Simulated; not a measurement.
# C3H6BClO: one molecule under many settings

How do the results and run time of C3H6BClO respond when the settings are drawn wide?

Computed with an electronic-structure code, Gaussian basis. Level: the settings change from run to run.

## 1. The geometry

The structure was relaxed beforehand with PBE0-D4 in a triple-zeta def2 set.

SMILES `BC(C)(Cl)C=O`, 12 atoms, charge 0, spin multiplicity 1.

Atoms are counted from 1 here; the program's logs count them from 0.

Bond lengths: B1–C2 1.573 Å, B1–H7 1.192 Å, B1–H8 1.193 Å, C2–C3 1.495 Å, C2–Cl4 1.862 Å, C2–C5 1.495 Å, C3–H9 1.089 Å, C3–H10 1.093 Å, C3–H11 1.091 Å, C5–O6 1.199 Å, C5–H12 1.108 Å. Angles: C2–B1–H7 117.8°, C2–B1–H8 119.3°, H7–B1–H8 122.3°, B1–C2–C3 122.7°, B1–C2–Cl4 74.3°, B1–C2–C5 114.8°, C3–C2–Cl4 112.6°, C3–C2–C5 116.2°, Cl4–C2–C5 107.2°, C2–C3–H9 111.0°, C2–C3–H10 107.3°, C2–C3–H11 112.1°, H9–C3–H10 108.7°, H9–C3–H11 110.1°, H10–C3–H11 107.5°, C2–C5–O6 122.5°, C2–C5–H12 115.1°, O6–C5–H12 122.4°.

## 2. BLYP/aug-cc-pVDZ

Options: multiplicity 3, relativity set to none.

in.yaml

```yaml
crystal:
  periodic: [false, false, false]
  atoms:
    - {symbol: B, position_ang: [-1.094382, -0.640567, -0.902238]}
    - {symbol: C, position_ang: [0.044692, 0.075471, -0.087562]}
    - {symbol: C, position_ang: [1.018285, -0.671544, 0.766400]}
    - {symbol: Cl, position_ang: [0.574268, 0.156750, -1.870971]}
    - {symbol: C, position_ang: [-0.274593, 1.470939, 0.343533]}
    - {symbol: O, position_ang: [-0.109232, 1.850533, 1.469130]}
    - {symbol: H, position_ang: [-1.047224, -1.827877, -0.997068]}
    - {symbol: H, position_ang: [-2.041195, -0.009191, -1.259492]}
    - {symbol: H, position_ang: [1.204827, -1.667362, 0.367044]}
    - {symbol: H, position_ang: [0.571255, -0.770861, 1.758680]}
    - {symbol: H, position_ang: [1.960087, -0.132967, 0.883665]}
    - {symbol: H, position_ang: [-0.729689, 2.111474, -0.437220]}
basis:
  gaussian: {orbitals: aug-cc-pVDZ}
magnetization: {spin_polarized: true, initial_magnetization: 2}
hamiltonian: {xc: {name: BLYP}, pseudopotentials: {relativity: none}}
```

Started as:

```bash
dft run in.yaml --threads 4 --pin off --events-out ev --progress --plain --max-ram 10444MiB
```

Output:

```text
Functional definition: BLYP
  name "BLYP"
  cite "Becke, Phys. Rev. A 38, 3098 (1988) doi:10.1103/PhysRevA.38.3098"
  cite "Lee, Yang & Parr, Phys. Rev. B 37, 785 (1988) doi:10.1103/PhysRevB.37.785"
  parameter beta = 0.0042
  parameter a = 0.04918
  parameter b = 0.132
  parameter c = 0.2533
  parameter d = 0.349
  exchange = b88_x(beta = beta)
  correlation = lyp_c(a = a, b = b, c = c, d = d)
1769 factors; their error is unknown
mean field evaluation 1: about -18411.3044 eV, gradient 8.0e1 eV
mean field evaluation 2: about -17725.0441 eV, gradient 2.9e2 eV
mean field evaluation 4: about -18347.7484 eV, gradient 1.2e2 eV
mean field evaluation 8: about -18448.7894 eV, gradient 4.2e0 eV
mean field evaluation 16: about -18448.8234 eV, gradient 3.2e-2 eV
mean field evaluation 32: about -18448.2815 eV, gradient 1.8e0 eV
mean field -18448.82344981 eV, -677.9817567190 hartree, gradient 5.1e-5 eV, S^2 2.003607; 4 other end points of the search recorded, 0 dependent functions left out
reference -18448.82396665 eV, -677.9817757124 hartree; 28, 26 occupied and 168, 170 virtual orbitals, 1769 factors
Total energy: -18448.82396665 eV, -677.9817757124 hartree
```

Run time: 8 s. Hardware: 4 threads of Arm Neoverse V2, shared host.

⟨S²⟩ 2.004.

## 3. BHLYP/def2-TZVPD

Edit in.yaml of step 2 so:

```diff
@@ -16,4 +16,4 @@
 basis:
-  gaussian: {orbitals: aug-cc-pVDZ}
-magnetization: {spin_polarized: true, initial_magnetization: 2}
-hamiltonian: {xc: {name: BLYP}, pseudopotentials: {relativity: none}}
+  gaussian: {orbitals: def2-TZVPD}
+hamiltonian: {xc: {name: BHLYP}}
+output: {forces: true}
```

Launched as before.

Output (excerpt; [...] marks lines left out):

```text
Functional definition: BHLYP
  name "BHLYP"
  cite "Becke, J. Chem. Phys. 98, 1372 (1993) doi:10.1063/1.464304"
  cite "Becke, Phys. Rev. A 38, 3098 (1988) doi:10.1103/PhysRevA.38.3098"
  cite "Lee, Yang & Parr, Phys. Rev. B 37, 785 (1988) doi:10.1103/PhysRevB.37.785"
[...]
1735 factors; their error is unknown
[...]
mean field -18453.23386427 eV, -678.1438364607 hartree, gradient 1.8e-5 eV, S^2 0.000000; 0 other end points of the search recorded, 0 dependent functions left out
[...]
reference -18453.23408447 eV, -678.1438445528 hartree; 27, 27 occupied and 261, 261 virtual orbitals, 1735 factors
Total energy: -18453.23408447 eV, -678.1438445528 hartree
Atom 0 at    -1.094382    -0.640567    -0.902238 Å, force    -0.288553    -0.186662     0.214933 eV/Å
Atom 1 at     0.044692     0.075471    -0.087562 Å, force    -0.277015    -0.003750    -0.008940 eV/Å
Atom 2 at     1.018285    -0.671544     0.766400 Å, force     0.137200    -0.123480     0.193038 eV/Å
Atom 3 at     0.574268     0.156750    -1.870971 Å, force     0.358656     0.137366    -0.270654 eV/Å
Atom 4 at    -0.274593     1.470939     0.343533 Å, force    -0.003667     0.373682     0.548209 eV/Å
Atom 5 at    -0.109232     1.850533     1.469130 Å, force    -0.128342    -0.271730    -0.899239 eV/Å
Atom 6 at    -1.047224    -1.827877    -0.997068 Å, force    -0.035102     0.283735     0.006805 eV/Å
Atom 7 at    -2.041195    -0.009191    -1.259492 Å, force     0.216611    -0.164736     0.088382 eV/Å
Atom 8 at     1.204827    -1.667362     0.367044 Å, force    -0.034672     0.274938     0.101119 eV/Å
Atom 9 at     0.571255    -0.770861     1.758680 Å, force     0.126518     0.018608    -0.258083 eV/Å
Atom 10 at     1.960087    -0.132967     0.883665 Å, force    -0.243189    -0.152358    -0.045200 eV/Å
Atom 11 at    -0.729689     2.111474    -0.437220 Å, force     0.171554    -0.185612     0.329630 eV/Å
Dipole moment:     0.131027    -0.206137    -0.213002 e Å
```

Run time: 8 s. Hardware: 4 threads of Arm Neoverse V2, shared host; peak memory 1.1 GiB.

Largest force 0.948 eV/Å, dipole 1.56 D.

## 4. r2SCAN/6-31G

Set apart from the defaults: atoms shaken by 0.03 Å, density fitting with def2-universal-jkfit, relativity set to none.

in.yaml

```yaml
crystal:
  periodic: [false, false, false]
  atoms:
    - {symbol: B, position_ang: [-1.115099, -0.681690, -0.893311]}
    - {symbol: C, position_ang: [0.034811, 0.100377, -0.097816]}
    - {symbol: C, position_ang: [1.012409, -0.714140, 0.755919]}
    - {symbol: Cl, position_ang: [0.571584, 0.158876, -1.863392]}
    - {symbol: C, position_ang: [-0.237042, 1.439352, 0.372239]}
    - {symbol: O, position_ang: [-0.163978, 1.823724, 1.469365]}
    - {symbol: H, position_ang: [-1.062864, -1.796362, -1.019838]}
    - {symbol: H, position_ang: [-2.001407, 0.067998, -1.248565]}
    - {symbol: H, position_ang: [1.200048, -1.660793, 0.302004]}
    - {symbol: H, position_ang: [0.566146, -0.750895, 1.792996]}
    - {symbol: H, position_ang: [1.953601, -0.117360, 0.902159]}
    - {symbol: H, position_ang: [-0.732080, 2.146472, -0.440116]}
basis:
  gaussian: {orbitals: 6-31G, fitting: {mean_field: def2-universal-jkfit}}
hamiltonian: {xc: {name: r2SCAN}, pseudopotentials: {relativity: none}}
```

Launched as before.

Output:

```text
Functional definition: r2SCAN
  name "r2SCAN"
  cite "Furness, Kaplan, Ning, Perdew & Sun, J. Phys. Chem. Lett. 11, 8208 (2020) doi:10.1021/acs.jpclett.0c02405"
  cite "Furness, Kaplan, Ning, Perdew & Sun, J. Phys. Chem. Lett. 11, 9248 (2020) doi:10.1021/acs.jpclett.0c03077"
  parent r2scan
  parameter k0 = 0.174
  parameter k1 = 0.065
  parameter a1 = 4.9479
  exchange = r2scan_x(k0 = k0, k1 = k1, a1 = a1)
  correlation = r2scan_c
613 factors; integrals over basis functions are off by at most 5.2e-2 eV
mean field evaluation 1: about -18439.4524 eV, gradient 5.4e1 eV
mean field evaluation 2: about -18419.3276 eV, gradient 1.1e2 eV
mean field evaluation 4: about -18446.0616 eV, gradient 7.3e0 eV
mean field evaluation 8: about -18446.2000 eV, gradient 1.7e-1 eV
mean field evaluation 16: about -18446.2001 eV, gradient 5.2e-5 eV
mean field -18446.20011929 eV, -677.8853511004 hartree, gradient 5.2e-5 eV, S^2 0.000000; 0 other end points of the search recorded, 0 dependent functions left out
reference -18446.20012626 eV, -677.8853513564 hartree; 27, 27 occupied and 43, 43 virtual orbitals, 613 factors
Total energy: -18446.20012626 eV, -677.8853513564 hartree
```

Run time: 1.4 s. Hardware: 4 threads of Arm Neoverse V2, shared host.

## 5. RPBE/aug-cc-pVTZ

in.yaml

```yaml
crystal:
  periodic: [false, false, false]
  atoms:
    - {symbol: B, position_ang: [-1.094382, -0.640567, -0.902238]}
    - {symbol: C, position_ang: [0.044692, 0.075471, -0.087562]}
    - {symbol: C, position_ang: [1.018285, -0.671544, 0.766400]}
    - {symbol: Cl, position_ang: [0.574268, 0.156750, -1.870971]}
    - {symbol: C, position_ang: [-0.274593, 1.470939, 0.343533]}
    - {symbol: O, position_ang: [-0.109232, 1.850533, 1.469130]}
    - {symbol: H, position_ang: [-1.047224, -1.827877, -0.997068]}
    - {symbol: H, position_ang: [-2.041195, -0.009191, -1.259492]}
    - {symbol: H, position_ang: [1.204827, -1.667362, 0.367044]}
    - {symbol: H, position_ang: [0.571255, -0.770861, 1.758680]}
    - {symbol: H, position_ang: [1.960087, -0.132967, 0.883665]}
    - {symbol: H, position_ang: [-0.729689, 2.111474, -0.437220]}
basis:
  gaussian: {orbitals: aug-cc-pVTZ}
hamiltonian: {xc: {name: RPBE}}
output: {forces: true}
```

The command is unchanged.

Output (excerpt; [...] marks lines left out):

```text
Functional definition: RPBE
  name "RPBE"
  cite "Hammer, Hansen & Nørskov, Phys. Rev. B 59, 7413 (1999) doi:10.1103/PhysRevB.59.7413"
  cite "Perdew, Burke & Ernzerhof, Phys. Rev. Lett. 77, 3865 (1996) doi:10.1103/PhysRevLett.77.3865"
[...]
1773 factors; their error is unknown
[...]
mean field -18455.77925555 eV, -678.2373778651 hartree, gradient 4.0e-5 eV, S^2 0.000000; 0 other end points of the search recorded, 0 dependent functions left out
[...]
reference -18455.77932371 eV, -678.2373803698 hartree; 27, 27 occupied and 391, 391 virtual orbitals, 1773 factors
Total energy: -18455.77932371 eV, -678.2373803698 hartree
Atom 0 at    -1.094382    -0.640567    -0.902238 Å, force    -0.282325    -0.148246    -0.145968 eV/Å
Atom 1 at     0.044692     0.075471    -0.087562 Å, force    -0.046966    -0.046054     0.294995 eV/Å
Atom 2 at     1.018285    -0.671544     0.766400 Å, force     0.172622    -0.170336     0.119762 eV/Å
Atom 3 at     0.574268     0.156750    -1.870971 Å, force     0.268244     0.041840    -0.727348 eV/Å
Atom 4 at    -0.274593     1.470939     0.343533 Å, force    -0.197202    -0.175718    -1.090764 eV/Å
Atom 5 at    -0.109232     1.850533     1.469130 Å, force     0.180261     0.615335     1.599762 eV/Å
Atom 6 at    -1.047224    -1.827877    -0.997068 Å, force    -0.021338    -0.179134    -0.008155 eV/Å
Atom 7 at    -2.041195    -0.009191    -1.259492 Å, force    -0.155257     0.056821    -0.052331 eV/Å
Atom 8 at     1.204827    -1.667362     0.367044 Å, force     0.062883    -0.234832    -0.055707 eV/Å
Atom 9 at     0.571255    -0.770861     1.758680 Å, force    -0.080660    -0.051791     0.240795 eV/Å
Atom 10 at     1.960087    -0.132967     0.883665 Å, force     0.237841     0.105485     0.051846 eV/Å
Atom 11 at    -0.729689     2.111474    -0.437220 Å, force    -0.138103     0.186631    -0.226887 eV/Å
Dipole moment:     0.182845    -0.184736    -0.185098 e Å
```

Wall time 7.5 s (4 threads of Arm Neoverse V2, shared host); peak memory 0.88 GiB.

Largest force 1.723 eV/Å, dipole 1.53 D.

## 6. LC-wPBE/def2-TZVP

This run has atoms shaken by 0.03 Å, the search for lower states set to off.

in.yaml

```yaml
crystal:
  periodic: [false, false, false]
  atoms:
    - {symbol: B, position_ang: [-1.118353, -0.639539, -0.897401]}
    - {symbol: C, position_ang: [0.065267, 0.099417, -0.114369]}
    - {symbol: C, position_ang: [1.025559, -0.665482, 0.836441]}
    - {symbol: Cl, position_ang: [0.558974, 0.166992, -1.901906]}
    - {symbol: C, position_ang: [-0.258252, 1.469481, 0.410950]}
    - {symbol: O, position_ang: [-0.068075, 1.856859, 1.429414]}
    - {symbol: H, position_ang: [-1.106263, -1.846175, -0.971136]}
    - {symbol: H, position_ang: [-2.071440, 0.003651, -1.212567]}
    - {symbol: H, position_ang: [1.200403, -1.661003, 0.352989]}
    - {symbol: H, position_ang: [0.545499, -0.817672, 1.779770]}
    - {symbol: H, position_ang: [1.945070, -0.123166, 0.914038]}
    - {symbol: H, position_ang: [-0.687052, 2.192754, -0.461462]}
basis:
  gaussian: {orbitals: def2-TZVP}
hamiltonian: {xc: {name: LC-wPBE}}
scf: {lower_state_search: off}
```

Launched as before.

Output (excerpt; [...] marks lines left out):

```text
Functional definition: LC-wPBE
  name "LC-wPBE"
  cite "Vydrov & Scuseria, J. Chem. Phys. 125, 234109 (2006) doi:10.1063/1.2409292"
  cite "Heyd & Scuseria, J. Chem. Phys. 120, 7274 (2004) doi:10.1063/1.1668634"
  cite "Ernzerhof & Perdew, J. Chem. Phys. 109, 3313 (1998) doi:10.1063/1.476928"
  cite "Perdew, Burke & Ernzerhof, Phys. Rev. Lett. 77, 3865 (1996) doi:10.1103/PhysRevLett.77.3865"
  parent pbe
[...]
1380 factors; their error is unknown
439 factors; integrals over basis functions are off by at most 1.8e-5 eV
[...]
mean field -18448.53031735 eV, -677.9709842995 hartree, gradient 4.8e-6 eV, S^2 0.000000; 0 other end points of the search recorded, 0 dependent functions left out
reference -18448.53031735 eV, -677.9709842998 hartree; 27, 27 occupied and 201, 201 virtual orbitals, 1380 factors
Total energy: -18448.53031735 eV, -677.9709842998 hartree
Checks for a lower state left out: stability, starts, cluster_reference, orbital_swaps, neighbouring_geometries, increment
```

Wall time 1.9 s (4 threads of Arm Neoverse V2, shared host).

(Part 1 of 2 ends here.)
